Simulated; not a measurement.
# CH₅ClSSi: single points with varied inputs

Aim: run CH₅ClSSi under a spread of inputs, and see what each costs and gives.

The runs use an electronic-structure code, Gaussian basis; the settings change from run to run.

## 1. The relaxed structure

The geometry comes from an earlier relaxation with PBE0-D4 in a triple-zeta def2 set; it is a stationary point, not always the lowest conformer.

SMILES `S[SiH2]CCl`, 9 atoms, charge 0, spin multiplicity 1.

Atoms are counted from 1 here; the program's logs count them from 0.

Bond lengths: S1–Si2 2.139 Å, S1–H5 1.344 Å, Si2–C3 1.880 Å, Si2–H6 1.481 Å, Si2–H7 1.482 Å, C3–Cl4 1.787 Å, C3–H8 1.090 Å, C3–H9 1.090 Å. Angles: Si2–S1–H5 94.6°, S1–Si2–C3 111.2°, S1–Si2–H6 105.3°, S1–Si2–H7 111.1°, C3–Si2–H6 109.3°, C3–Si2–H7 108.6°, H6–Si2–H7 111.2°, Si2–C3–Cl4 108.0°, Si2–C3–H8 112.4°, Si2–C3–H9 111.9°, Cl4–C3–H8 107.8°, Cl4–C3–H9 108.0°, H8–C3–H9 108.6°.

## 2. PBE-QIDH/x2c-TZVPPall

This run has atoms shaken by 0.15 Å.

File in.yaml:

```yaml
crystal:
  periodic: [false, false, false]
  atoms:
    - {symbol: S, position_ang: [-1.104346, 1.990183, -0.474079]}
    - {symbol: Si, position_ang: [0.333702, 0.327448, 0.363424]}
    - {symbol: C, position_ang: [-0.224883, -1.097526, -0.153089]}
    - {symbol: Cl, position_ang: [0.981759, -2.335808, 0.817690]}
    - {symbol: H, position_ang: [-0.565499, 2.093405, -1.380948]}
    - {symbol: H, position_ang: [0.114118, 0.451085, 2.013164]}
    - {symbol: H, position_ang: [1.455374, 0.638388, 0.049496]}
    - {symbol: H, position_ang: [-0.090096, -1.113072, -1.243502]}
    - {symbol: H, position_ang: [-1.297230, -1.397185, 0.137633]}
basis:
  gaussian: {orbitals: x2c-TZVPPall}
hamiltonian: {xc: {name: PBE-QIDH}}
output: {forces: true}
```

The run is started by

```console
$ dft run in.yaml --threads 2 --pin off --events-out ev --progress --plain --max-ram 4352MiB
```

The program printed:

```text
Functional definition: PBE-QIDH
  name "PBE-QIDH"
  cite "Brémond, Sancho-García, Pérez-Jiménez & Adamo, J. Chem. Phys. 141, 031101 (2014) doi:10.1063/1.4890314"
  cite "Perdew, Burke & Ernzerhof, Phys. Rev. Lett. 77, 3865 (1996) doi:10.1103/PhysRevLett.77.3865"
  parameter a = 3^(-1/3)
  parameter c = 1/3
  exchange = (1 - a)*pbe_x + a*exact_x
  correlation = (1 - c)*pbe_c + c*(mp2_os + mp2_ss)
1317 factors; integrals over basis functions are off by at most 1.1e-3 eV
mean field evaluation 1: about -32408.4441 eV, gradient 2.4e1 eV
mean field evaluation 2: about -32408.6486 eV, gradient 2.5e1 eV
mean field evaluation 4: about -32410.1359 eV, gradient 3.7e0 eV
mean field evaluation 8: about -32410.1751 eV, gradient 6.1e-2 eV
mean field evaluation 16: about -32410.1751 eV, gradient 4.3e-5 eV
mean field -32410.17508006 eV, -1191.0519657866 hartree, gradient 3.7e-6 eV, S^2 0.000000; 0 other end points of the search recorded, 0 dependent functions left out
16 core orbitals not correlated: weight in the atoms' cores, before any rotation towards them, 1.000 or more for the frozen orbitals, at most 0.000 for the correlated occupied ones
reference -32410.17509191 eV, -1191.0519662221 hartree; 13, 13 occupied and 198, 198 virtual orbitals, 1317 factors
second order -20.70545675 eV of doubles, -0.00000000 eV of singles
the calculation of the forces begins
Total energy: -32417.07691083 eV, -1191.3056033891 hartree
Relativity: scalar
Atom 0 at    -1.104346     1.990183    -0.474079 Å, force    -6.900976    -3.138522    14.502087 eV/Å
Atom 1 at     0.333702     0.327448     0.363424 Å, force    -7.637539     6.826732     7.806986 eV/Å
Atom 2 at    -0.224883    -1.097526    -0.153089 Å, force    -3.269248    -8.344435    -1.532571 eV/Å
Atom 3 at     0.981759    -2.335808     0.817690 Å, force    -1.509999     1.405846    -1.611584 eV/Å
Atom 4 at    -0.565499     2.093405    -1.380948 Å, force     8.203805     1.635377   -13.904620 eV/Å
Atom 5 at     0.114118     0.451085     2.013164 Å, force     0.382957    -0.058418    -2.422705 eV/Å
Atom 6 at     1.455374     0.638388     0.049496 Å, force     8.689950     2.266216    -2.601894 eV/Å
Atom 7 at    -0.090096    -1.113072    -1.243502 Å, force     0.023120    -1.000271     0.351907 eV/Å
Atom 8 at    -1.297230    -1.397185     0.137633 Å, force     2.017930     0.407475    -0.587606 eV/Å
Dipole moment:     0.080775    -0.206281    -0.336241 e Å
```

Wall time 14 s (2 threads of Intel Xeon Platinum 8488C, shared host); peak memory 0.74 GiB.

Largest force 16.364 eV/Å, dipole 1.93 D.

## 3. r2SCANh/def2-mTZVPP

Set apart from the defaults: charge +1, multiplicity 2, atoms shaken by 0.03 Å.

File in.yaml:

```yaml
crystal:
  periodic: [false, false, false]
  atoms:
    - {symbol: S, position_ang: [-1.011699, 2.095522, -0.375569]}
    - {symbol: Si, position_ang: [0.328140, 0.539188, 0.449095]}
    - {symbol: C, position_ang: [-0.211137, -1.185846, -0.083530]}
    - {symbol: Cl, position_ang: [0.925948, -2.336135, 0.671228]}
    - {symbol: H, position_ang: [-0.374388, 1.969274, -1.584723]}
    - {symbol: H, position_ang: [0.203841, 0.700656, 1.952076]}
    - {symbol: H, position_ang: [1.726302, 0.832210, 0.117102]}
    - {symbol: H, position_ang: [-0.142427, -1.258916, -1.185369]}
    - {symbol: H, position_ang: [-1.214179, -1.387228, 0.187204]}
basis:
  gaussian: {orbitals: def2-mTZVPP}
total_charge: 1
magnetization: {spin_polarized: true, initial_magnetization: 1}
hamiltonian: {xc: {name: r2SCANh}}
output: {forces: true}
```

Launched as before.

The program printed:

```text
Functional definition: r2SCANh
  name "r2SCANh"
  cite "Bursch, Neugebauer, Ehlert & Grimme, J. Chem. Phys. 156, 134105 (2022) doi:10.1063/5.0086040"
  cite "Furness, Kaplan, Ning, Perdew & Sun, J. Phys. Chem. Lett. 11, 8208 (2020) doi:10.1021/acs.jpclett.0c02405"
  cite "Furness, Kaplan, Ning, Perdew & Sun, J. Phys. Chem. Lett. 11, 9248 (2020) doi:10.1021/acs.jpclett.0c03077"
  parent r2scan
  parameter a = 0.1
  parameter k0 = 0.174
  parameter k1 = 0.065
  parameter a1 = 4.9479
  exchange = (1 - a)*r2scan_x(k0 = k0, k1 = k1, a1 = a1) + a*exact_x
  correlation = r2scan_c
1155 factors; integrals over basis functions are off by at most 1.1e-3 eV
mean field evaluation 1: about -32335.3785 eV, gradient 3.9e1 eV
mean field evaluation 2: about -32317.6635 eV, gradient 6.2e1 eV
mean field evaluation 4: about -32339.8767 eV, gradient 2.0e1 eV
mean field evaluation 8: about -32343.2635 eV, gradient 6.0e-1 eV
mean field evaluation 16: about -32343.2851 eV, gradient 2.4e-3 eV
mean field -32343.28510086 eV, -1188.5938043907 hartree, gradient 8.5e-5 eV, S^2 0.757600; 2 other end points of the search recorded, 0 dependent functions left out
the calculation of the forces begins
reference -32343.28511216 eV, -1188.5938048058 hartree; 29, 28 occupied and 96, 97 virtual orbitals, 1155 factors
Total energy: -32343.28511216 eV, -1188.5938048058 hartree
Atom 0 at    -1.011699     2.095522    -0.375569 Å, force     0.603322    -0.622611    -0.486927 eV/Å
Atom 1 at     0.328140     0.539188     0.449095 Å, force     0.449496     0.911275     2.159301 eV/Å
Atom 2 at    -0.211137    -1.185846    -0.083530 Å, force     0.835221    -0.666505    -1.453663 eV/Å
Atom 3 at     0.925948    -2.336135     0.671228 Å, force    -0.509539     0.565088    -0.229065 eV/Å
Atom 4 at    -0.374388     1.969274    -1.584723 Å, force    -0.363626     0.311379     0.227262 eV/Å
Atom 5 at     0.203841     0.700656     1.952076 Å, force    -0.228528    -0.136881    -0.785885 eV/Å
Atom 6 at     1.726302     0.832210     0.117102 Å, force    -0.005465     0.044635    -0.549380 eV/Å
Atom 7 at    -0.142427    -1.258916    -1.185369 Å, force     0.220433    -0.076077     0.466358 eV/Å
Atom 8 at    -1.214179    -1.387228     0.187204 Å, force    -1.001314    -0.330303     0.651999 eV/Å
Dipole moment:    -0.293321     0.563139    -0.464647 e Å
```

It took 8 s on 2 threads of Intel Xeon Platinum 8488C, shared host; peak memory 0.51 GiB.

Largest force 2.386 eV/Å, ⟨S²⟩ 0.758.

## 4. RPA/aug-cc-pVTZ

This run has unrestricted orbitals, atoms shaken by 0.15 Å, high accuracy.

File in.yaml:

```yaml
crystal:
  periodic: [false, false, false]
  atoms:
    - {symbol: S, position_ang: [-0.834622, 1.886723, -0.546443]}
    - {symbol: Si, position_ang: [0.162675, 0.615148, 0.609106]}
    - {symbol: C, position_ang: [-0.508797, -1.247969, -0.047817]}
    - {symbol: Cl, position_ang: [0.976268, -2.159309, 0.393821]}
    - {symbol: H, position_ang: [-0.170595, 1.909328, -1.499508]}
    - {symbol: H, position_ang: [0.043189, 0.747816, 1.571722]}
    - {symbol: H, position_ang: [1.693821, 1.163053, 0.302321]}
    - {symbol: H, position_ang: [-0.269978, -1.144968, -1.322703]}
    - {symbol: H, position_ang: [-1.139960, -1.585141, 0.308212]}
basis:
  gaussian: {orbitals: aug-cc-pVTZ}
magnetization: {spin_polarized: true, initial_magnetization: 0}
hamiltonian: {xc: {name: HF}}
correlation: {method: rpa}
accuracy: high
```

The command is unchanged.

The program printed:

```text
Functional definition: HF
  name "HF"
  cite "Fock, Z. Phys. 61, 126 (1930) doi:10.1007/BF01340294"
  parent pbe
  exchange = exact_x
  correlation = 0
4647 factors; integrals over basis functions are off by at most 3.7e-9 eV
mean field evaluation 1: about -32282.7413 eV, gradient 1.7e1 eV
mean field evaluation 2: about -32282.7536 eV, gradient 1.7e1 eV
mean field evaluation 4: about -32284.7945 eV, gradient 2.7e0 eV
mean field evaluation 8: about -32284.8481 eV, gradient 2.9e-4 eV
mean field -32284.84812612 eV, -1186.4462851789 hartree, gradient 1.9e-8 eV, S^2 0.000000; 0 other end points of the search recorded, 0 dependent functions left out
16 core orbitals not correlated: weight in the atoms' cores, before any rotation towards them, 1.000 or more for the frozen orbitals, at most 0.000 for the correlated occupied ones
reference -32284.84812612 eV, -1186.4462851789 hartree; 13, 13 occupied and 282, 282 virtual orbitals, 4647 factors
Total energy: -32307.88114548 eV, -1187.2927330281 hartree
```

It took 69 s on 2 threads of Intel Xeon Platinum 8488C, shared host; peak memory 3.2 GiB.

⟨S²⟩ 0.000.

## 5. wB97/def2-mTZVP

File in.yaml:

```yaml
crystal:
  periodic: [false, false, false]
  atoms:
    - {symbol: S, position_ang: [-0.949831, 2.082954, -0.367874]}
    - {symbol: Si, position_ang: [0.322389, 0.570304, 0.450396]}
    - {symbol: C, position_ang: [-0.214035, -1.143307, -0.107344]}
    - {symbol: Cl, position_ang: [0.887674, -2.336554, 0.638001]}
    - {symbol: H, position_ang: [-0.472059, 1.961422, -1.617972]}
    - {symbol: H, position_ang: [0.166338, 0.679474, 1.918816]}
    - {symbol: H, position_ang: [1.732410, 0.781053, 0.044494]}
    - {symbol: H, position_ang: [-0.154981, -1.266143, -1.189143]}
    - {symbol: H, position_ang: [-1.229506, -1.375403, 0.213528]}
basis:
  gaussian: {orbitals: def2-mTZVP}
hamiltonian: {xc: {name: wB97}}
output: {forces: true}
```

Same command.

The program printed:

```text
Functional definition: wB97
  name "wB97"
  cite "Chai & Head-Gordon, J. Chem. Phys. 128, 084106 (2008) doi:10.1063/1.2834918"
  cite "Becke, J. Chem. Phys. 107, 8554 (1997) doi:10.1063/1.475007"
  parameter omega = 0.4/bohr
  parameter cx1 = 1.13116
  parameter cx2 = -2.74915
  parameter cx3 = 12.0900
  parameter cx4 = -5.71642
  parameter css1 = -2.55352
  parameter css2 = 11.8926
  parameter css3 = -26.9452
  parameter css4 = 17.0927
  parameter cos1 = 3.99051
  parameter cos2 = -17.0066
  parameter cos3 = 1.07292
  parameter cos4 = 8.88211
  # The coefficients of nought are those of the uniform gas.
  exchange = spin_sum(e_x_unif_sr(omega)*poly(b97_u_x, 1, cx1, cx2, cx3, cx4)) + exact_x_lr(omega)
  correlation = spin_sum(e_c_pw_same_spin*poly(b97_u_same, 1, css1, css2, css3, css4))
      + integral(e_c_pw_opposite_spin*poly(b97_u_opposite, 1, cos1, cos2, cos3, cos4))
1073 factors; their error is unknown
367 factors; integrals over basis functions are off by at most 1.2e-5 eV
mean field evaluation 1: about -32353.7936 eV, gradient 2.1e1 eV
mean field evaluation 2: about -32354.7528 eV, gradient 1.1e1 eV
mean field evaluation 4: about -32355.0299 eV, gradient 8.4e-1 eV
mean field evaluation 8: about -32354.9903 eV, gradient 2.6e-1 eV
mean field evaluation 16: about -32354.9905 eV, gradient 4.3e-5 eV
mean field -32354.99047836 eV, -1189.0239690796 hartree, gradient 4.3e-5 eV, S^2 0.000000; 0 other end points of the search recorded, 0 dependent functions left out
the calculation of the forces begins
reference -32354.99046774 eV, -1189.0239686892 hartree; 29, 29 occupied and 71, 71 virtual orbitals, 1073 factors
Total energy: -32354.99046774 eV, -1189.0239686892 hartree
Atom 0 at    -0.949831     2.082954    -0.367874 Å, force     0.069837    -0.086559    -0.011498 eV/Å
Atom 1 at     0.322389     0.570304     0.450396 Å, force     0.053811     0.156345     0.206862 eV/Å
Atom 2 at    -0.214035    -1.143307    -0.107344 Å, force    -0.067060     0.080793    -0.071594 eV/Å
Atom 3 at     0.887674    -2.336554     0.638001 Å, force     0.098571    -0.153737     0.062317 eV/Å
Atom 4 at    -0.472059     1.961422    -1.617972 Å, force    -0.030273     0.053685    -0.057459 eV/Å
Atom 5 at     0.166338     0.679474     1.918816 Å, force     0.015225    -0.018842    -0.086927 eV/Å
Atom 6 at     1.732410     0.781053     0.044494 Å, force    -0.094337    -0.002025    -0.008005 eV/Å
Atom 7 at    -0.154981    -1.266143    -1.189143 Å, force    -0.038494    -0.023077    -0.001512 eV/Å
Atom 8 at    -1.229506    -1.375403     0.213528 Å, force    -0.007281    -0.006581    -0.032185 eV/Å
Dipole moment:    -0.060635     0.039568    -0.298029 e Å
```

It took 3.6 s on 2 threads of Intel Xeon Platinum 8488C, shared host.

Largest force 0.265 eV/Å, dipole 1.47 D.

## 6. revPBE/ANO-RCC-VTZP

Options: D4 dispersion.

in.yaml: that of step 5 with these lines changed.

```diff
@@ -13,4 +13,4 @@
 basis:
-  gaussian: {orbitals: def2-mTZVP}
-hamiltonian: {xc: {name: wB97}}
+  gaussian: {orbitals: ANO-RCC-VTZP}
+hamiltonian: {xc: {name: revPBE}, dispersion: d4}
 output: {forces: true}
```

The command is unchanged.

The program printed:

```text
Functional definition: revPBE
  name "revPBE"
  cite "Zhang & Yang, Phys. Rev. Lett. 80, 890 (1998) doi:10.1103/PhysRevLett.80.890"
  cite "Perdew, Burke & Ernzerhof, Phys. Rev. Lett. 77, 3865 (1996) doi:10.1103/PhysRevLett.77.3865"
  parameter kappa = 1.245
  parameter beta = 0.06672455060314922
  exchange = pbe_x(kappa = kappa, mu = beta*pi^2/3)
  correlation = pbe_c(beta = beta)
1512 factors; their error is unknown
mean field evaluation 1: about -32429.3572 eV, gradient 5.4e1 eV
mean field evaluation 2: about -32415.8795 eV, gradient 8.3e1 eV
mean field evaluation 4: about -32436.3377 eV, gradient 4.8e0 eV
mean field evaluation 8: about -32436.3449 eV, gradient 1.7e-1 eV
mean field evaluation 16: about -32436.3450 eV, gradient 2.8e-5 eV
mean field -32436.34496793 eV, -1192.0136914271 hartree, gradient 2.8e-5 eV, S^2 0.000000; 0 other end points of the search recorded, 0 dependent functions left out
the calculation of the forces begins
reference -32436.34504885 eV, -1192.0136944011 hartree; 29, 29 occupied and 173, 173 virtual orbitals, 1512 factors
Total energy: -32436.97564089 eV, -1192.0368682309 hartree
Relativity: scalar
Atom 0 at    -0.949831     2.082954    -0.367874 Å, force    -0.334755     0.292695     0.136738 eV/Å
Atom 1 at     0.322389     0.570304     0.450396 Å, force     0.156948     0.019773     0.076298 eV/Å
Atom 2 at    -0.214035    -1.143307    -0.107344 Å, force    -0.197250     0.126959    -0.137318 eV/Å
Atom 3 at     0.887674    -2.336554     0.638001 Å, force     0.335701    -0.393057     0.227034 eV/Å
Atom 4 at    -0.472059     1.961422    -1.617972 Å, force     0.106386    -0.032817    -0.265789 eV/Å
Atom 5 at     0.166338     0.679474     1.918816 Å, force    -0.021387     0.016644     0.171433 eV/Å
Atom 6 at     1.732410     0.781053     0.044494 Å, force     0.169064     0.019859    -0.039330 eV/Å
Atom 7 at    -0.154981    -1.266143    -1.189143 Å, force    -0.000402    -0.010872    -0.224378 eV/Å
Atom 8 at    -1.229506    -1.375403     0.213528 Å, force    -0.214304    -0.039183     0.055311 eV/Å
Dipole moment:    -0.096854     0.048185    -0.244556 e Å
```

It took 6.5 s on 2 threads of Intel Xeon Platinum 8488C, shared host; peak memory 0.39 GiB.

Largest force 0.565 eV/Å, dipole 1.28 D.

## 7. MP2/def2-TZVPD

Options: charge +1, multiplicity 2, finite nuclei, correlated electrons set to all.

in.yaml: that of step 6 with these lines changed.

```diff
@@ -13,4 +13,7 @@
 basis:
-  gaussian: {orbitals: ANO-RCC-VTZP}
-hamiltonian: {xc: {name: revPBE}, dispersion: d4}
+  gaussian: {orbitals: def2-TZVPD, nuclear_model: gaussian}
+total_charge: 1
+magnetization: {spin_polarized: true, initial_magnetization: 1}
+hamiltonian: {xc: {name: HF}}
+correlation: {method: mp2, electrons: all}
 output: {forces: true}
```

Same command.

The program printed:

```text
Functional definition: HF
  name "HF"
  cite "Fock, Z. Phys. 61, 126 (1930) doi:10.1007/BF01340294"
  parent pbe
  exchange = exact_x
  correlation = 0
1423 factors; integrals over basis functions are off by at most 1.0e-3 eV
mean field evaluation 1: about -32282.9552 eV, gradient 2.0e1 eV
mean field evaluation 2: about -32283.0668 eV, gradient 2.0e1 eV
mean field evaluation 4: about -32285.9716 eV, gradient 3.5e0 eV
mean field evaluation 8: about -32286.1934 eV, gradient 3.3e-1 eV
mean field evaluation 16: about -32286.1987 eV, gradient 3.1e-6 eV
mean field evaluation 32: about -32285.2563 eV, gradient 6.1e-3 eV
mean field -32286.19872931 eV, -1186.4959189305 hartree, gradient 3.1e-6 eV, S^2 0.766233; 4 other end points of the search recorded, 0 dependent functions left out
reference -32286.19872931 eV, -1186.4959189305 hartree; 29, 28 occupied and 188, 189 virtual orbitals, 1423 factors
second order -25.50030826 eV of doubles, -0.00000000 eV of singles
the calculation of the forces begins
Total energy: -32311.69903757 eV, -1187.4330379744 hartree
Atom 0 at    -0.949831     2.082954    -0.367874 Å, force    -0.792667     0.906424    -0.461347 eV/Å
Atom 1 at     0.322389     0.570304     0.450396 Å, force     1.923669    -2.046797     1.720226 eV/Å
Atom 2 at    -0.214035    -1.143307    -0.107344 Å, force    -0.373020    -0.240592    -0.358997 eV/Å
Atom 3 at     0.887674    -2.336554     0.638001 Å, force    -0.153755     0.665354    -0.042256 eV/Å
Atom 4 at    -0.472059     1.961422    -1.617972 Å, force     0.011365     0.065831    -0.257241 eV/Å
Atom 5 at     0.166338     0.679474     1.918816 Å, force    -0.186359     0.272207    -0.361295 eV/Å
Atom 6 at     1.732410     0.781053     0.044494 Å, force    -0.399753     0.401376    -0.220348 eV/Å
Atom 7 at    -0.154981    -1.266143    -1.189143 Å, force    -0.005711    -0.004688    -0.024984 eV/Å
Atom 8 at    -1.229506    -1.375403     0.213528 Å, force    -0.023768    -0.019116     0.006242 eV/Å
Dipole moment:    -0.550017     1.302851    -0.589918 e Å
```

Wall time 55 s (2 threads of Intel Xeon Platinum 8488C, shared host); peak memory 1 GiB.

Largest force 3.294 eV/Å, ⟨S²⟩ 0.766.

## 8. r2SCAN0/cc-pVTZ

This run has D3(BJ) dispersion.

in.yaml: that of step 7 with these lines changed.

```diff
@@ -13,7 +13,4 @@
 basis:
-  gaussian: {orbitals: def2-TZVPD, nuclear_model: gaussian}
-total_charge: 1
-magnetization: {spin_polarized: true, initial_magnetization: 1}
-hamiltonian: {xc: {name: HF}}
-correlation: {method: mp2, electrons: all}
+  gaussian: {orbitals: cc-pVTZ}
+hamiltonian: {xc: {name: r2SCAN0}, dispersion: d3bj}
 output: {forces: true}
```

Launched as before.

The program printed:

```text
Warning: the engine holds no damping parameters fitted to this dispersion correction and functional, so the run takes those fitted to r2scan0 beside the three-body term, which d3bj leaves out (hamiltonian.dispersion, under Limitations)
Functional definition: r2SCAN0
  name "r2SCAN0"
  cite "Bursch, Neugebauer, Ehlert & Grimme, J. Chem. Phys. 156, 134105 (2022) doi:10.1063/5.0086040"
  cite "Furness, Kaplan, Ning, Perdew & Sun, J. Phys. Chem. Lett. 11, 8208 (2020) doi:10.1021/acs.jpclett.0c02405"
  cite "Furness, Kaplan, Ning, Perdew & Sun, J. Phys. Chem. Lett. 11, 9248 (2020) doi:10.1021/acs.jpclett.0c03077"
  parent r2scan
  parameter a = 0.25
  parameter k0 = 0.174
  parameter k1 = 0.065
  parameter a1 = 4.9479
  exchange = (1 - a)*r2scan_x(k0 = k0, k1 = k1, a1 = a1) + a*exact_x
  correlation = r2scan_c
1340 factors; their error is unknown
mean field evaluation 1: about -32350.7577 eV, gradient 3.4e1 eV
mean field evaluation 2: about -32349.7724 eV, gradient 3.8e1 eV
mean field evaluation 4: about -32353.4032 eV, gradient 1.1e0 eV
mean field evaluation 8: about -32353.5182 eV, gradient 5.9e-2 eV
mean field -32353.51823618 eV, -1188.9698651773 hartree, gradient 3.6e-5 eV, S^2 0.000000; 0 other end points of the search recorded, 0 dependent functions left out
the calculation of the forces begins
reference -32353.51824512 eV, -1188.9698655058 hartree; 29, 29 occupied and 173, 173 virtual orbitals, 1340 factors
Total energy: -32353.59710388 eV, -1188.9727635118 hartree
Atom 0 at    -0.949831     2.082954    -0.367874 Å, force     0.022228     0.001392    -0.113784 eV/Å
Atom 1 at     0.322389     0.570304     0.450396 Å, force     0.077243    -0.011281     0.080549 eV/Å
Atom 2 at    -0.214035    -1.143307    -0.107344 Å, force    -0.209647     0.039347    -0.158041 eV/Å
Atom 3 at     0.887674    -2.336554     0.638001 Å, force     0.040064    -0.055052     0.027034 eV/Å
Atom 4 at    -0.472059     1.961422    -1.617972 Å, force    -0.040649     0.014158     0.087437 eV/Å
Atom 5 at     0.166338     0.679474     1.918816 Å, force     0.013806    -0.013479    -0.076607 eV/Å
Atom 6 at     1.732410     0.781053     0.044494 Å, force    -0.073499    -0.011879     0.020784 eV/Å
Atom 7 at    -0.154981    -1.266143    -1.189143 Å, force    -0.009732     0.009456     0.188851 eV/Å
Atom 8 at    -1.229506    -1.375403     0.213528 Å, force     0.180187     0.027338    -0.056224 eV/Å
Dipole moment:    -0.094028     0.055696    -0.270566 e Å
```

It took 6.5 s on 2 threads of Intel Xeon Platinum 8488C, shared host; peak memory 0.6 GiB.

Largest force 0.265 eV/Å, dipole 1.40 D.

(Continued in part 2 of 2.)
